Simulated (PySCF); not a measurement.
**SbH2Cl (SMILES [Cl][SbH2]): r2SCAN/STO-6G**

Aim: the vertical ionisation energy of SbH2Cl at r2SCAN/STO-6G, from 2 runs. 

The results are computed with PySCF 2.14.0.

7 further runs of the same task are left out: 7 set aside as unsound or not needed.

**1. The structure to begin with**

SbH2Cl: 4 atoms, total charge 0, spin state singlet. As SMILES, `[Cl][SbH2]`. The coordinates come from a PBE0-D4/def2-TZVP relaxation.

Bond lengths: Cl1–Sb2 2.356 Å, Sb2–H3 1.712 Å, Sb2–H4 1.713 Å. Angles: Cl1–Sb2–H3 94.4°, Cl1–Sb2–H4 94.4°, H3–Sb2–H4 90.3°.

**2. The energy at r2SCAN/STO-6G**

Contents of input.py:

```python
from pyscf import gto, dft

system = gto.M(
    atom=[
    ('Cl', (-1.784500, 0.288700, -0.631500)),
    ('Sb', (0.502100, -0.275300, -0.577600)),
    ('H', (0.379700, -1.183700, 0.868900)),
    ('H', (0.958300, 1.110000, 0.319900)),
],
    verbose=4,
    spin=0,
    basis='sto-6g',
    max_memory=1860,
)

ks = dft.RKS(system)
ks.xc = 'r2scan'
ks.grids.level = 5
ks.conv_tol = 1e-10
ks.kernel()
if not ks.converged:
    ks = ks.newton().run(ks.mo_coeff, ks.mo_occ)

energy = ks.e_tot
print(f'total energy: {energy:.8f} hartree')
```

Launch:

```sh
$ OMP_NUM_THREADS=1 python input.py
```

Standard output:

```text
PySCF version 2.14.0

[INPUT] num. atoms = 4
[INPUT] num. electrons = 70
[INPUT] charge = 0
[INPUT] spin (= nelec alpha-beta = 2S) = 0
[INPUT] symmetry False subgroup None
[INPUT] Mole.unit = angstrom
[INPUT] Symbol           X                Y                Z      unit          X                Y                Z       unit  Magmom
[INPUT]  1 Cl    -1.784500000000   0.288700000000  -0.631500000000 AA   -3.372216269286   0.545563932162  -1.193362047663 Bohr   0.0
[INPUT]  2 Sb     0.502100000000  -0.275300000000  -0.577600000000 AA    0.948831487144  -0.520241602093  -1.091505809549 Bohr   0.0
[INPUT]  3 H      0.379700000000  -1.183700000000   0.868900000000 AA    0.717529009497  -2.236868813648   1.641983029635 Bohr   0.0
[INPUT]  4 H      0.958300000000   1.110000000000   0.319900000000 AA    1.810924545171   2.097595998267   0.604523387248 Bohr   0.0

nuclear repulsion = 232.456818852404
number of shells = 18
number of NR pGTOs = 228
number of NR cGTOs = 38
basis = sto-6g
ecp = {}

******** <class 'pyscf.dft.rks.RKS'> ********
method = RKS
initial guess = minao
damping factor = 0
level_shift factor = 0
DIIS = <class 'pyscf.scf.diis.CDIIS'>
diis_start_cycle = 1
diis_space = 8
diis_damp = 0
SCF conv_tol = 1e-10
SCF conv_tol_grad = None
SCF max_cycles = 50
direct_scf = True
direct_scf_tol = 1e-13
XC library pyscf.dft.libxc version 7.0.0
    S. Lehtola, C. Steigemann, M. J.T. Oliveira, and M. A.L. Marques.,  SoftwareX 7, 1–5 (2018)
XC functionals = r2scan
    J. W. Furness, A. D. Kaplan, J. Ning, J. P. Perdew, and J. Sun.,  J. Phys. Chem. Lett. 11, 8208-8215 (2020)
    J. W. Furness, A. D. Kaplan, J. Ning, J. P. Perdew, and J. Sun.,  J. Phys. Chem. Lett. 11, 9248-9248 (2020)
    J. W. Furness, A. D. Kaplan, J. Ning, J. P. Perdew, and J. Sun.,  J. Phys. Chem. Lett. 11, 8208-8215 (2020)
    J. W. Furness, A. D. Kaplan, J. Ning, J. P. Perdew, and J. Sun.,  J. Phys. Chem. Lett. 11, 9248-9248 (2020)
radial grids:
    Treutler-Ahlrichs [JCP 102, 346 (1995); DOI:10.1063/1.469408] (M4) radial grids

becke partition: Becke, JCP 88, 2547 (1988); DOI:10.1063/1.454033
pruning grids: <function nwchem_prune>
grids dens level: 5
symmetrized grids: False
atomic radii adjust function: <function treutler_atomic_radii_adjust>
small_rho_cutoff = 0
Set gradient conv threshold to 1e-05
Initial guess from minao.
tot grids = 137136
init E= -6730.2862975998
  HOMO = -0.519418869160445  LUMO = -0.334533620777111  gap/eV = 5.03098
cycle= 1 E= -6745.88177815551  delta_E= -15.6  |g|= 0.291  |ddm|= 2.45
  HOMO = -0.123025199922072  LUMO = 0.0504720523409831  gap/eV = 4.72110
cycle= 2 E= -6745.8969891719  delta_E= -0.0152  |g|= 0.194  |ddm|= 1.09
  HOMO = -0.156254145333244  LUMO = 0.0224100213679747  gap/eV = 4.86170
cycle= 3 E= -6745.91978458165  delta_E= -0.0228  |g|= 0.0237  |ddm|= 0.566
  HOMO = -0.153922117901623  LUMO = 0.0242001728906736  gap/eV = 4.84695
cycle= 4 E= -6745.92014943196  delta_E= -0.000365  |g|= 0.0015  |ddm|= 0.072
  HOMO = -0.153962487988283  LUMO = 0.0241148693158183  gap/eV = 4.84573
cycle= 5 E= -6745.92015187948  delta_E= -2.45e-06  |g|= 0.000222  |ddm|= 0.0087
  HOMO = -0.153972699750906  LUMO = 0.0241208244799767  gap/eV = 4.84617
cycle= 6 E= -6745.92015190369  delta_E= -2.42e-08  |g|= 0.000141  |ddm|= 0.00134
  HOMO = -0.153972324435792  LUMO = 0.0241120117567778  gap/eV = 4.84592
cycle= 7 E= -6745.92015192007  delta_E= -1.64e-08  |g|= 2.52e-06  |ddm|= 0.000526
  HOMO = -0.153972288483297  LUMO = 0.0241118447768044  gap/eV = 4.84592
cycle= 8 E= -6745.92015192008  delta_E= -9.09e-12  |g|= 6.07e-08  |ddm|= 6.9e-06
  HOMO = -0.153972294818403  LUMO = 0.0241118478676098  gap/eV = 4.84592
Extra cycle  E= -6745.92015192006  delta_E= 1.82e-11  |g|= 4.48e-08  |ddm|= 4.21e-07
converged SCF energy = -6745.92015192006
total energy: -6745.92015192 hartree
```

Run time: 10 s. Hardware: 1 thread of Arm Neoverse V1, shared host; peak memory 0.28 GiB.

**3. The doublet cation, same level**

Contents of geometry.xyz:

```xyz
4

Cl    -1.784500     0.288700    -0.631500
Sb     0.502100    -0.275300    -0.577600
H      0.379700    -1.183700     0.868900
H      0.958300     1.110000     0.319900
```

Contents of calc.py:

```python
from pyscf import gto, dft

mol = gto.M(
    atom='geometry.xyz',
    max_memory=1860,
    basis='sto-6g',
    charge=1,
    spin=1,
    verbose=3,
)

ks = dft.UKS(mol, xc='r2scan')
ks.conv_tol = 1e-10
ks.grids.level = 5
ks.kernel()
if not ks.converged:
    ks = ks.newton().run(ks.mo_coeff, ks.mo_occ)

energy = ks.e_tot
print('E = %.10f Eh' % energy)
```

Launch:

```sh
$ OMP_NUM_THREADS=1 python calc.py
```

Standard output:

```text
WARN: HOMO -0.519418869160377 >= LUMO -0.519418869160449

converged SCF energy = -6745.63162739868  <S^2> = 0.75154338  2S+1 = 2.0015428
E = -6745.6316273987 Eh
```

Wall time 20 s (1 thread of Arm Neoverse V1, shared host); peak memory 0.3 GiB.

**4. Summary of results**

Level: r2SCAN/STO-6G.

```
                                          quantity           value
                      singlet SbH2Cl: total energy  -6745.92015 Eh
                     singlet SbH2Cl: dipole moment          2.52 D
                       singlet SbH2Cl: HOMO energy        -4.19 eV
                       singlet SbH2Cl: LUMO energy         0.66 eV
                     singlet SbH2Cl: HOMO–LUMO gap         4.85 eV
                      doublet cation: total energy  -6745.63163 Eh
doublet cation: HOMO energy (highest over α and β)       -12.70 eV
 doublet cation: LUMO energy (lowest over α and β)       -11.35 eV
                              doublet cation: ⟨S²⟩           0.752
vertical ionisation energy (to the doublet cation)        7.851 eV
```

**Reading.** The vertical ionisation energy comes to 7.85 eV (181 kcal/mol). −ε(HOMO) before ionisation, 4.19 eV, is 3.66 eV below this ionisation energy. In a minimal basis such a difference can be off by several eV, whatever the method. Mulliken charges (singlet SbH2Cl) run from -0.33 on Cl1 to +0.50 on Sb2. Relativity is left out (singlet SbH2Cl) although the molecule holds a heavy atom. Relativity is left out (doublet cation) although the molecule holds a heavy atom.
